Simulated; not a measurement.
# C₃H₅BO: one molecule under many settings

Aim: run C₃H₅BO under a spread of inputs, and see what each costs and gives.

Method: the settings change from run to run; program: unnamed code, Gaussian basis.

## (1) The geometry

The structure was relaxed beforehand with PBE0-D4 in a triple-zeta def2 set.

SMILES `C=C1CBO1`, 10 atoms, charge 0, spin multiplicity 1.

Atoms are counted from 1 here; the program's logs count them from 0.

Bond lengths: C1–C2 1.317 Å, C1–H6 1.082 Å, C1–H7 1.081 Å, C2–C3 1.508 Å, C2–O5 1.404 Å, C3–B4 1.581 Å, C3–H8 1.091 Å, C3–H9 1.091 Å, B4–O5 1.379 Å, B4–H10 1.190 Å. Angles: C2–C1–H6 121.0°, C2–C1–H7 119.7°, H6–C1–H7 119.2°, C1–C2–C3 138.6°, C1–C2–O5 125.3°, C3–C2–O5 96.0°, C2–C3–B4 79.6°, C2–C3–H8 115.0°, C2–C3–H9 115.0°, B4–C3–H8 117.9°, B4–C3–H9 117.9°, H8–C3–H9 109.0°, C3–B4–O5 93.8°, C3–B4–H10 141.4°, O5–B4–H10 124.8°, C2–O5–B4 90.6°.

## (2) CCSD(T)/def2-mTZVP

Set apart from the defaults: a grid of angular degree 11.

The input, in.yaml:

```yaml
crystal:
  periodic: [false, false, false]
  atoms:
    - {symbol: C, position_ang: [-1.579027, 0.736213, -0.132867]}
    - {symbol: C, position_ang: [-0.350751, 0.260568, -0.152409]}
    - {symbol: C, position_ang: [0.500871, -0.706725, 0.630040]}
    - {symbol: B, position_ang: [1.536347, -0.239660, -0.469098]}
    - {symbol: O, position_ang: [0.640707, 0.609814, -1.083169]}
    - {symbol: H, position_ang: [-1.909581, 1.457888, -0.868528]}
    - {symbol: H, position_ang: [-2.271115, 0.403353, 0.628256]}
    - {symbol: H, position_ang: [0.162770, -1.744063, 0.604443]}
    - {symbol: H, position_ang: [0.691556, -0.420367, 1.665726]}
    - {symbol: H, position_ang: [2.661326, -0.408119, -0.819495]}
basis:
  gaussian: {orbitals: def2-mTZVP, final_grid: {core_spheres: 5, valence_spheres: 4, degree: 11}}
hamiltonian: {xc: {name: HF}}
correlation: {method: ccsd_t}
```

Run with:

```
$ dft run in.yaml --threads 2 --pin off --events-out ev --progress --plain --max-ram 4352MiB
```

What it wrote:

```text
Functional definition: HF
  name "HF"
  cite "Fock, Z. Phys. 61, 126 (1930) doi:10.1007/BF01340294"
  parent pbe
  exchange = exact_x
  correlation = 0
1093 factors; integrals over basis functions are off by at most 1.0e-3 eV
mean field evaluation 1: about -5876.9134 eV, gradient 3.8e1 eV
mean field evaluation 2: about -5877.0599 eV, gradient 3.8e1 eV
mean field evaluation 4: about -5880.7335 eV, gradient 5.0e0 eV
mean field evaluation 8: about -5880.8016 eV, gradient 7.6e-2 eV
mean field evaluation 16: about -5880.6234 eV, gradient 1.5e0 eV
mean field -5880.80160599 eV, -216.1154728695 hartree, gradient 7.3e-6 eV, S^2 0.000000; 0 other end points of the search recorded, 0 dependent functions left out
5 core orbitals not correlated: weight in the atoms' cores, before any rotation towards them, 1.000 or more for the frozen orbitals, at most 0.000 for the correlated occupied ones
reference -5880.80160599 eV, -216.1154728695 hartree; 13, 13 occupied and 97, 97 virtual orbitals, 1093 factors
second order -18.09968094 eV of doubles, -0.00000000 eV of singles
cycle   1  -18.32035610 eV  change   -2.2e-1 eV  update   1.1e-1
cycle   2  -18.88262304 eV  change   -5.6e-1 eV  update   3.4e-2
cycle   3  -19.02748973 eV  change   -1.4e-1 eV  update   2.0e-2
cycle   4  -19.02001870 eV  change    7.5e-3 eV  update   5.8e-3
cycle   5  -19.02108499 eV  change   -1.1e-3 eV  update   2.8e-3
cycle   6  -19.02150579 eV  change   -4.2e-4 eV  update   8.8e-4
cycle   7  -19.02074623 eV  change    7.6e-4 eV  update   3.5e-4
cycle   8  -19.02077553 eV  change   -2.9e-5 eV  update   1.1e-4
cycle   9  -19.02081908 eV  change   -4.4e-5 eV  update   3.5e-5
cycle  10  -19.02080374 eV  change    1.5e-5 eV  update   1.2e-5
perturbative correction -0.78302706 eV, -0.0287757138 hartree
Total energy: -5900.60543679 eV, -216.8432502281 hartree
```

It took 9.5 s on 2 threads of Arm Neoverse V2, shared host; peak memory 0.61 GiB.

T1 0.016.

## (3) HSE06/6-31G

Options: finite nuclei.

in.yaml: that of step 2 with these lines changed.

```diff
@@ -14,4 +14,4 @@
 basis:
-  gaussian: {orbitals: def2-mTZVP, final_grid: {core_spheres: 5, valence_spheres: 4, degree: 11}}
-hamiltonian: {xc: {name: HF}}
-correlation: {method: ccsd_t}
+  gaussian: {orbitals: 6-31G, nuclear_model: gaussian}
+hamiltonian: {xc: {name: HSE06}}
+output: {forces: true}
```

The command is unchanged.

What it wrote, cut to the lines that bear on the results:

```text
Functional definition: HSE06
  name "HSE06"
  cite "Heyd, Scuseria & Ernzerhof, J. Chem. Phys. 118, 8207 (2003) doi:10.1063/1.1564060"
  cite "Krukau, Vydrov, Izmaylov & Scuseria, J. Chem. Phys. 125, 224106 (2006) doi:10.1063/1.2404663"
  cite "Heyd & Scuseria, J. Chem. Phys. 120, 7274 (2004) doi:10.1063/1.1668634"
  cite "Ernzerhof & Perdew, J. Chem. Phys. 109, 3313 (1998) doi:10.1063/1.476928"
  cite "Perdew, Burke & Ernzerhof, Phys. Rev. Lett. 77, 3865 (1996) doi:10.1103/PhysRevLett.77.3865"
  parent pbe
[...]
  # The whole range is PBE's own exchange, as in plane waves. The composition of these papers is wPBEh.
[...]
742 factors; integrals over basis functions are off by at most 2.4e-4 eV
103 factors; integrals over basis functions are off by at most 2.5e-7 eV
[...]
Atom 0 at    -1.579027     0.736213    -0.132867 Å, force    -0.341512     0.097655     0.048988 eV/Å
Atom 1 at    -0.350751     0.260568    -0.152409 Å, force    -1.228944    -0.080093     0.712961 eV/Å
Atom 2 at     0.500871    -0.706725     0.630040 Å, force    -0.009326    -0.155819     0.198856 eV/Å
Atom 3 at     1.536347    -0.239660    -0.469098 Å, force     1.515584    -0.762924     0.196670 eV/Å
Atom 4 at     0.640707     0.609814    -1.083169 Å, force     0.249246     0.938082    -1.295389 eV/Å
Atom 5 at    -1.909581     1.457888    -0.868528 Å, force    -0.053644     0.023099    -0.002228 eV/Å
Atom 6 at    -2.271115     0.403353     0.628256 Å, force    -0.100093     0.031420     0.010425 eV/Å
Atom 7 at     0.162770    -1.744063     0.604443 Å, force     0.005213    -0.096322     0.011702 eV/Å
Atom 8 at     0.691556    -0.420367     1.665726 Å, force     0.043028    -0.001910     0.086983 eV/Å
Atom 9 at     2.661326    -0.408119    -0.819495 Å, force    -0.079551     0.006810     0.031031 eV/Å
Dipole moment:    -0.088953    -0.216021     0.314097 e Å
```

It took 1.4 s on 2 threads of Arm Neoverse V2, shared host.

Largest force 1.708 eV/Å, dipole 1.88 D.

## (4) r2SCANh/6-31G

This run has multiplicity 3, atoms shaken by 0.03 Å, D4 dispersion, relativity set to none.

The input, in.yaml:

```yaml
crystal:
  periodic: [false, false, false]
  atoms:
    - {symbol: C, position_ang: [-1.595636, 0.752978, -0.175379]}
    - {symbol: C, position_ang: [-0.310050, 0.240664, -0.173181]}
    - {symbol: C, position_ang: [0.538338, -0.706618, 0.677209]}
    - {symbol: B, position_ang: [1.563711, -0.236970, -0.478963]}
    - {symbol: O, position_ang: [0.642899, 0.646929, -1.085454]}
    - {symbol: H, position_ang: [-1.892409, 1.487903, -0.845305]}
    - {symbol: H, position_ang: [-2.256180, 0.381578, 0.629896]}
    - {symbol: H, position_ang: [0.169513, -1.728633, 0.577557]}
    - {symbol: H, position_ang: [0.681819, -0.427327, 1.617380]}
    - {symbol: H, position_ang: [2.665238, -0.385852, -0.794406]}
basis:
  gaussian: {orbitals: 6-31G}
magnetization: {spin_polarized: true, initial_magnetization: 2}
hamiltonian: {xc: {name: r2SCANh}, dispersion: d4, pseudopotentials: {relativity: none}}
```

Launched as before.

What it wrote, cut to the lines that bear on the results:

```text
Functional definition: r2SCANh
  name "r2SCANh"
  cite "Bursch, Neugebauer, Ehlert & Grimme, J. Chem. Phys. 156, 134105 (2022) doi:10.1063/5.0086040"
  cite "Furness, Kaplan, Ning, Perdew & Sun, J. Phys. Chem. Lett. 11, 8208 (2020) doi:10.1021/acs.jpclett.0c02405"
  cite "Furness, Kaplan, Ning, Perdew & Sun, J. Phys. Chem. Lett. 11, 9248 (2020) doi:10.1021/acs.jpclett.0c03077"
  parent r2scan
[...]
742 factors; integrals over basis functions are off by at most 2.4e-4 eV
[...]
mean field -5905.43433962 eV, -217.0207091340 hartree, gradient 6.1e-5 eV, S^2 2.013143; 3 other end points of the search recorded, 0 dependent functions left out
reference -5905.43434637 eV, -217.0207093820 hartree; 19, 17 occupied and 36, 38 virtual orbitals, 742 factors
Total energy: -5905.47952926 eV, -217.0223698225 hartree
```

It took 3.5 s on 2 threads of Arm Neoverse V2, shared host.

⟨S²⟩ 2.013.

## (5) RPA/aug-cc-pVTZ

This run has atoms shaken by 0.03 Å, the search for lower states set to full.

The input, in.yaml:

```yaml
crystal:
  periodic: [false, false, false]
  atoms:
    - {symbol: C, position_ang: [-1.672483, 0.678591, -0.088227]}
    - {symbol: C, position_ang: [-0.394112, 0.238401, -0.152821]}
    - {symbol: C, position_ang: [0.522369, -0.702263, 0.629644]}
    - {symbol: B, position_ang: [1.540446, -0.254717, -0.524998]}
    - {symbol: O, position_ang: [0.682208, 0.598716, -1.063379]}
    - {symbol: H, position_ang: [-1.914883, 1.449611, -0.873553]}
    - {symbol: H, position_ang: [-2.315881, 0.349224, 0.619170]}
    - {symbol: H, position_ang: [0.179288, -1.823532, 0.591346]}
    - {symbol: H, position_ang: [0.666206, -0.388910, 1.673388]}
    - {symbol: H, position_ang: [2.604805, -0.426193, -0.850891]}
basis:
  gaussian: {orbitals: aug-cc-pVTZ}
hamiltonian: {xc: {name: HF}}
correlation: {method: rpa}
scf: {lower_state_search: full}
```

Same command.

What it wrote:

```text
Functional definition: HF
  name "HF"
  cite "Fock, Z. Phys. 61, 126 (1930) doi:10.1007/BF01340294"
  parent pbe
  exchange = exact_x
  correlation = 0
1988 factors; integrals over basis functions are off by at most 9.4e-4 eV
mean field evaluation 1: about -5876.2190 eV, gradient 4.1e1 eV
mean field evaluation 2: about -5876.4092 eV, gradient 4.1e1 eV
mean field evaluation 4: about -5880.5443 eV, gradient 5.1e0 eV
mean field evaluation 8: about -5880.6219 eV, gradient 3.2e-1 eV
mean field -5880.62262761 eV, -216.1088955355 hartree, gradient 4.7e-6 eV, S^2 0.000000; 0 other end points of the search recorded, 0 dependent functions left out
5 core orbitals not correlated: weight in the atoms' cores, before any rotation towards them, 1.000 or more for the frozen orbitals, at most 0.000 for the correlated occupied ones
reference -5880.62262761 eV, -216.1088955355 hartree; 13, 13 occupied and 327, 327 virtual orbitals, 1988 factors
Total energy: -5907.31049485 eV, -217.0896565669 hartree
```

It took 18 s on 2 threads of Arm Neoverse V2, shared host; peak memory 1.5 GiB.

## (6) PBE0-DH/cc-pVDZ

Options: multiplicity 3, high accuracy.

The input, in.yaml:

```yaml
crystal:
  periodic: [false, false, false]
  atoms:
    - {symbol: C, position_ang: [-1.579027, 0.736213, -0.132867]}
    - {symbol: C, position_ang: [-0.350751, 0.260568, -0.152409]}
    - {symbol: C, position_ang: [0.500871, -0.706725, 0.630040]}
    - {symbol: B, position_ang: [1.536347, -0.239660, -0.469098]}
    - {symbol: O, position_ang: [0.640707, 0.609814, -1.083169]}
    - {symbol: H, position_ang: [-1.909581, 1.457888, -0.868528]}
    - {symbol: H, position_ang: [-2.271115, 0.403353, 0.628256]}
    - {symbol: H, position_ang: [0.162770, -1.744063, 0.604443]}
    - {symbol: H, position_ang: [0.691556, -0.420367, 1.665726]}
    - {symbol: H, position_ang: [2.661326, -0.408119, -0.819495]}
basis:
  gaussian: {orbitals: cc-pVDZ}
magnetization: {spin_polarized: true, initial_magnetization: 2}
hamiltonian: {xc: {name: PBE0-DH}}
accuracy: high
```

The command is unchanged.

What it wrote, cut to the lines that bear on the results:

```text
Functional definition: PBE0-DH
  name "PBE0-DH"
  cite "Brémond & Adamo, J. Chem. Phys. 135, 024106 (2011) doi:10.1063/1.3604569"
  cite "Perdew, Burke & Ernzerhof, Phys. Rev. Lett. 77, 3865 (1996) doi:10.1103/PhysRevLett.77.3865"
[...]
2250 factors; integrals over basis functions are off by at most 3.0e-9 eV
[...]
mean field -5901.24218290 eV, -216.8666502159 hartree, gradient 7.6e-8 eV, S^2 2.010981; 0 other end points of the search recorded, 0 dependent functions left out
5 core orbitals not correlated: weight in the atoms' cores, before any rotation towards them, 1.000 or more for the frozen orbitals, at most 0.000 for the correlated occupied ones
reference -5901.24218461 eV, -216.8666502788 hartree; 14, 12 occupied and 76, 78 virtual orbitals, 2250 factors
second order -20.99522169 eV of doubles, -0.00000000 eV of singles
Total energy: -5903.86658732 eV, -216.9630952996 hartree
```

It took 10 s on 2 threads of Arm Neoverse V2, shared host; peak memory 0.49 GiB.

⟨S²⟩ 2.011.

## (7) B3LYP5/def2-SVPD

Options: atoms shaken by 0.03 Å, relativity set to none.

The input, in.yaml:

```yaml
crystal:
  periodic: [false, false, false]
  atoms:
    - {symbol: C, position_ang: [-1.637403, 0.733682, -0.053050]}
    - {symbol: C, position_ang: [-0.381781, 0.243067, -0.220364]}
    - {symbol: C, position_ang: [0.521341, -0.667483, 0.620208]}
    - {symbol: B, position_ang: [1.566254, -0.247782, -0.451189]}
    - {symbol: O, position_ang: [0.651015, 0.574979, -1.078023]}
    - {symbol: H, position_ang: [-1.947152, 1.474368, -0.866726]}
    - {symbol: H, position_ang: [-2.294185, 0.392269, 0.605872]}
    - {symbol: H, position_ang: [0.126791, -1.718004, 0.620818]}
    - {symbol: H, position_ang: [0.705225, -0.441378, 1.677330]}
    - {symbol: H, position_ang: [2.645909, -0.444950, -0.792578]}
basis:
  gaussian: {orbitals: def2-SVPD}
hamiltonian: {xc: {name: B3LYP5}, pseudopotentials: {relativity: none}}
output: {forces: true}
```

Launched as before.

What it wrote, cut to the lines that bear on the results:

```text
Functional definition: B3LYP5
  name "B3LYP5"
  cite "Stephens, Devlin, Chabalowski & Frisch, J. Phys. Chem. 98, 11623 (1994) doi:10.1021/j100096a001"
  cite "Becke, Phys. Rev. A 38, 3098 (1988) doi:10.1103/PhysRevA.38.3098"
  cite "Lee, Yang & Parr, Phys. Rev. B 37, 785 (1988) doi:10.1103/PhysRevB.37.785"
  cite "Vosko, Wilk & Nusair, Can. J. Phys. 58, 1200 (1980) doi:10.1139/p80-159"
[...]
1171 factors; their error is unknown
[...]
mean field -5907.44948556 eV, -217.0947643814 hartree, gradient 6.6e-5 eV, S^2 0.000000; 0 other end points of the search recorded, 0 dependent functions left out
[...]
reference -5907.44975023 eV, -217.0947741077 hartree; 18, 18 occupied and 125, 125 virtual orbitals, 1171 factors
Total energy: -5907.44975023 eV, -217.0947741077 hartree
Atom 0 at    -1.637403     0.733682    -0.053050 Å, force     4.353536     2.281642    -5.832153 eV/Å
Atom 1 at    -0.381781     0.243067    -0.220364 Å, force    -0.683511     0.127414     2.685854 eV/Å
Atom 2 at     0.521341    -0.667483     0.620208 Å, force    -1.101953    -1.765105     0.564266 eV/Å
Atom 3 at     1.566254    -0.247782    -0.451189 Å, force    -1.126428     0.119404     0.152741 eV/Å
Atom 4 at     0.651015     0.574979    -1.078023 Å, force    -0.193171     0.970103    -1.631189 eV/Å
Atom 5 at    -1.947152     1.474368    -0.866726 Å, force     0.042982    -0.858615     1.241888 eV/Å
Atom 6 at    -2.294185     0.392269     0.605872 Å, force    -2.818499    -1.580675     3.191697 eV/Å
Atom 7 at     0.126791    -1.718004     0.620818 Å, force     0.510356     0.389495    -0.081292 eV/Å
Atom 8 at     0.705225    -0.441378     1.677330 Å, force    -0.151248     0.380658     0.065693 eV/Å
Atom 9 at     2.645909    -0.444950    -0.792578 Å, force     1.167937    -0.064321    -0.357505 eV/Å
Dipole moment:    -0.000714    -0.183673     0.235597 e Å
```

Run time: 3.3 s. Hardware: 2 threads of Arm Neoverse V2, shared host.

Largest force 7.627 eV/Å, dipole 1.43 D.

## (8) r2SCAN50/x2c-TZVPPall

Options: D3(BJ) dispersion.

The input, in.yaml:

```yaml
crystal:
  periodic: [false, false, false]
  atoms:
    - {symbol: C, position_ang: [-1.579027, 0.736213, -0.132867]}
    - {symbol: C, position_ang: [-0.350751, 0.260568, -0.152409]}
    - {symbol: C, position_ang: [0.500871, -0.706725, 0.630040]}
    - {symbol: B, position_ang: [1.536347, -0.239660, -0.469098]}
    - {symbol: O, position_ang: [0.640707, 0.609814, -1.083169]}
    - {symbol: H, position_ang: [-1.909581, 1.457888, -0.868528]}
    - {symbol: H, position_ang: [-2.271115, 0.403353, 0.628256]}
    - {symbol: H, position_ang: [0.162770, -1.744063, 0.604443]}
    - {symbol: H, position_ang: [0.691556, -0.420367, 1.665726]}
    - {symbol: H, position_ang: [2.661326, -0.408119, -0.819495]}
basis:
  gaussian: {orbitals: x2c-TZVPPall}
hamiltonian: {xc: {name: r2SCAN50}, dispersion: d3bj}
```

The command is unchanged.

What it wrote, cut to the lines that bear on the results:

```text
Warning: the engine holds no damping parameters fitted to this dispersion correction and functional, so the run takes those fitted to r2scan50 beside the three-body term, which d3bj leaves out (hamiltonian.dispersion, under Limitations)
Functional definition: r2SCAN50
  name "r2SCAN50"
  cite "Bursch, Neugebauer, Ehlert & Grimme, J. Chem. Phys. 156, 134105 (2022) doi:10.1063/5.0086040"
  cite "Furness, Kaplan, Ning, Perdew & Sun, J. Phys. Chem. Lett. 11, 8208 (2020) doi:10.1021/acs.jpclett.0c02405"
  cite "Furness, Kaplan, Ning, Perdew & Sun, J. Phys. Chem. Lett. 11, 9248 (2020) doi:10.1021/acs.jpclett.0c03077"
  parent r2scan
[...]
1345 factors; their error is unknown
[...]
mean field -5915.83289522 eV, -217.4028490036 hartree, gradient 2.1e-5 eV, S^2 0.000000; 0 other end points of the search recorded, 0 dependent functions left out
reference -5915.83290268 eV, -217.4028492781 hartree; 18, 18 occupied and 207, 207 virtual orbitals, 1345 factors
Total energy: -5915.89295962 eV, -217.4050563298 hartree
Relativity: scalar
```

Wall time 4.9 s (2 threads of Arm Neoverse V2, shared host).

## (9) PBEsol/def2-mTZVPP

in.yaml: that of step 8 with these lines changed.

```diff
@@ -14,3 +14,4 @@
 basis:
-  gaussian: {orbitals: x2c-TZVPPall}
-hamiltonian: {xc: {name: r2SCAN50}, dispersion: d3bj}
+  gaussian: {orbitals: def2-mTZVPP}
+hamiltonian: {xc: {name: PBEsol}}
+output: {forces: true}
```

The command is unchanged.

What it wrote, cut to the lines that bear on the results:

```text
Functional definition: PBEsol
  name "PBEsol"
  cite "Perdew et al., Phys. Rev. Lett. 100, 136406 (2008) doi:10.1103/PhysRevLett.100.136406"
  cite "Perdew, Burke & Ernzerhof, Phys. Rev. Lett. 77, 3865 (1996) doi:10.1103/PhysRevLett.77.3865"
  parent pbesol
[...]
1167 factors; their error is unknown
[...]
mean field -5885.80115811 eV, -216.2992030212 hartree, gradient 4.9e-5 eV, S^2 0.000000; 0 other end points of the search recorded, 0 dependent functions left out
[...]
reference -5885.80119960 eV, -216.2992045459 hartree; 18, 18 occupied and 107, 107 virtual orbitals, 1167 factors
Total energy: -5885.80119960 eV, -216.2992045459 hartree
Atom 0 at    -1.579027     0.736213    -0.132867 Å, force    -0.163499     0.080943    -0.019121 eV/Å
Atom 1 at    -0.350751     0.260568    -0.152409 Å, force     0.184053    -0.258238     0.230141 eV/Å
Atom 2 at     0.500871    -0.706725     0.630040 Å, force     0.056558     0.161395    -0.229456 eV/Å
Atom 3 at     1.536347    -0.239660    -0.469098 Å, force     0.040041    -0.186499     0.212608 eV/Å
Atom 4 at     0.640707     0.609814    -1.083169 Å, force     0.063187     0.360570    -0.481350 eV/Å
Atom 5 at    -1.909581     1.457888    -0.868528 Å, force    -0.122728     0.256559    -0.259040 eV/Å
Atom 6 at    -2.271115     0.403353     0.628256 Å, force    -0.248684    -0.114847     0.267248 eV/Å
Atom 7 at     0.162770    -1.744063     0.604443 Å, force    -0.109839    -0.362527     0.007421 eV/Å
Atom 8 at     0.691556    -0.420367     1.665726 Å, force     0.067807     0.081971     0.363699 eV/Å
Atom 9 at     2.661326    -0.408119    -0.819495 Å, force     0.233104    -0.019327    -0.092151 eV/Å
Dipole moment:    -0.064690    -0.167113     0.240922 e Å
```

It took 1.7 s on 2 threads of Arm Neoverse V2, shared host.

Largest force 0.605 eV/Å, dipole 1.44 D.

## (10) r2SCANh/def2-SVPD

Options: density fitting with cc-pVTZ-jkfit.

in.yaml: that of step 9 with these lines changed.

```diff
@@ -14,4 +14,3 @@
 basis:
-  gaussian: {orbitals: def2-mTZVPP}
-hamiltonian: {xc: {name: PBEsol}}
-output: {forces: true}
+  gaussian: {orbitals: def2-SVPD, fitting: {mean_field: cc-pVTZ-jkfit}}
+hamiltonian: {xc: {name: r2SCANh}}
```

Launched as before.

What it wrote, cut to the lines that bear on the results:

```text
Functional definition: r2SCANh
  name "r2SCANh"
  cite "Bursch, Neugebauer, Ehlert & Grimme, J. Chem. Phys. 156, 134105 (2022) doi:10.1063/5.0086040"
  cite "Furness, Kaplan, Ning, Perdew & Sun, J. Phys. Chem. Lett. 11, 8208 (2020) doi:10.1021/acs.jpclett.0c02405"
  cite "Furness, Kaplan, Ning, Perdew & Sun, J. Phys. Chem. Lett. 11, 9248 (2020) doi:10.1021/acs.jpclett.0c03077"
  parent r2scan
[...]
545 factors; integrals over basis functions are off by at most 1.4e-1 eV
[...]
mean field -5907.52452028 eV, -217.0975218565 hartree, gradient 6.8e-5 eV, S^2 0.000000; 0 other end points of the search recorded, 0 dependent functions left out
reference -5907.52453222 eV, -217.0975222951 hartree; 18, 18 occupied and 125, 125 virtual orbitals, 545 factors
Total energy: -5907.52453222 eV, -217.0975222951 hartree
```

Wall time 3.2 s (2 threads of Arm Neoverse V2, shared host).

## (11) The runs in one table

| level | charge | multiplicity | geometry | functions | energy (eV) | time |
| --- | --- | --- | --- | --- | --- | --- |
| CCSD(T)/def2-mTZVP | 0 | 1 | relaxed | 115 | -5900.605 | 9.5 s |
| HSE06/6-31G | 0 | 1 | relaxed | 55 | -5906.085 | 1.4 s |
| r2SCANh/6-31G | 0 | 3 | shaken | 55 | -5905.480 | 3.5 s |
| RPA/aug-cc-pVTZ | 0 | 1 | shaken | 345 | -5907.310 | 18 s |
| PBE0-DH/cc-pVDZ | 0 | 3 | relaxed | 95 | -5903.867 | 10 s |
| B3LYP5/def2-SVPD | 0 | 1 | shaken | 143 | -5907.450 | 3.3 s |
| r2SCAN50/x2c-TZVPPall | 0 | 1 | relaxed | 225 | -5915.893 | 4.9 s |
| PBEsol/def2-mTZVPP | 0 | 1 | relaxed | 125 | -5885.801 | 1.7 s |
| r2SCANh/def2-SVPD | 0 | 1 | relaxed | 143 | -5907.525 | 3.2 s |

## (12) Outcome

| quantity | value |
| --- | --- |
| runs | 9 |
| quickest | HSE06/6-31G, 1.4 s |
| slowest | RPA/aug-cc-pVTZ, 18 s |
| spread of total energies, same state and geometry | 30.1 eV |
| dipole, same state and geometry | 1.44 to 1.88 D |

RPA/aug-cc-pVTZ took 13 times as long as HSE06/6-31G. The jobs differ in tasks and options as well as level. The totals spread over 30 eV; they can't be compared across methods or bases. At the PBE0-D4/def2-TZVP geometry and in the same state, runs without warnings or point charges leave forces up to 1.71 eV/Å (HSE06/6-31G), against 7.6 eV/Å where the atoms were moved.
